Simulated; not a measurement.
# BaNa2: one candidate structure, part 3 of 3

Where does BaNa2 go from the start given, structure reported for this formula (P6_3/mmc, No. 194)?

DFT PBE, scalar-relativistic, plane waves, PAW.

### 4 A further run, with the input changed

Contents of input.yaml:

```yaml
crystal:
  lattice:
    - [7.3001816806, 0.0, 0.0]
    - [-3.6500908403, 6.3221427876, 0.0]
    - [0.0, 0.0, 11.8501258372]
  atoms:
    - { symbol: Na, position: [0.0, 0.0, 0.0] }
    - { symbol: Na, position: [0.0, 0.0, 0.5] }
    - { symbol: Na, position: [0.830955127, 0.6619102541, 0.25] }
    - { symbol: Na, position: [0.169044873, 0.830955127, 0.75] }
    - { symbol: Na, position: [0.3380897459, 0.169044873, 0.25] }
    - { symbol: Na, position: [0.169044873, 0.3380897459, 0.75] }
    - { symbol: Na, position: [0.830955127, 0.169044873, 0.25] }
    - { symbol: Na, position: [0.6619102541, 0.830955127, 0.75] }
    - { symbol: Ba, position: [0.3333333333, 0.6666666667, 0.0613371719] }
    - { symbol: Ba, position: [0.6666666667, 0.3333333333, 0.5613371719] }
    - { symbol: Ba, position: [0.3333333333, 0.6666666667, 0.4386628281] }
    - { symbol: Ba, position: [0.6666666667, 0.3333333333, 0.9386628281] }
basis:
  ecutwfc: 420
kpoints:
  mp_grid: { grid: [6, 6, 4] }
hamiltonian:
  xc: pbe
scf:
  occupations: { method: gaussian, width: 0.1 }
  convergence: { dr2_threshold: 1.0e-16 }
  max_iter: 100
output:
  forces: true
  eigenvalues: true
  stress: true
```

The run is started by

```sh
dft run input.yaml --threads 1 --pin off --max-ram 2560MiB --backend cpu --events-out ev --progress --plain --runs-dir out
```

What it wrote, shortened:

```text
Warning: RAYON_NUM_THREADS=1 ignored (pool sized by the plan → 1); use --threads N
[...]
Pseudopotentials: kind: paw
Pseudopotential: Na, paw, valence charge 9, recommended cutoff 420 eV (normal), Na.paw
Pseudopotential: Ba, paw, valence charge 10, recommended cutoff 420 eV (normal), Ba.paw
Functional definition: PBE
[...]
Crystal: 12 atoms, lattice volume = 546.916 Å³
[...]
  atom   5  Na     0.00205602     0.00118704     0.00000000
  atom   6  Na    -0.00000000     0.00237409     0.00000000
  atom   7  Na    -0.00205602     0.00118704     0.00000000
  atom   8  Na    -0.00205602    -0.00118704     0.00000000
[...]
--- Stress (GPa, compression-positive) ---
        0.014939       0.000000       0.000000
       -0.000000       0.014939       0.000000
        0.000000       0.000000       0.009308
  P = ⅓ Tr σ = 0.0131 GPa (0.131 kbar)
--- Band table (eV; the first three rows and the last of 21) ---
[...]
```

It took 95 s on 1 thread of Arm Neoverse V1, shared host; peak memory 0.94 GiB.

### 5 Can this result be trusted?

This run ends as converged. Convergence says nothing about whether the input makes sense.

In the input, scf.convergence.dr2_threshold is 1.0e-16. The risk: threshold needlessly tight. Here it did no harm, as the sound run's energy shows (within 1 meV an atom).

To undo it: delete scf.convergence.dr2_threshold (the default then holds).

| run | ending | energy change | pressure (GPa) | gap (eV) | force (eV/Å) | cycles | time |
| --- | --- | --- | --- | --- | --- | --- | --- |
| step 3 | converged | 0 | 0.0 | 0.00 | 0.00 | - | 4.6 min |
| altered | converged | 0.0 meV/atom | 0.0 | 0.00 | 0.00 | 16 | 95 s |

Same state: the changed convergence setting leaves the energy within 0.5 meV/atom.

### 6 Results

What follows sums up all 3 parts. Changes of volume or cell count from the first structure of part 1.

Formation energies count from the elements, computed with the same settings in runs not shown here.

```
                          quantity                                                                        value
                              cell  a = 7.300 Å, b = 7.300 Å, c = 11.850 Å, α = 90.00°, β = 90.00°, γ = 120.00°
                       space group                                                           P6_3/mmc (No. 194)
                            volume                                                                45.58 Å³/atom
                   gap on the mesh                                                                 none (metal)
formation energy from the elements                                                               -0.023 eV/atom
```

In words: The space group stayed P6_3/mmc, and from the first guess the volume went from 47.33 to 45.58 Å³/atom. With -0.02 eV/atom it lies under the elements, which doesn't yet make it stable against other compounds of them.
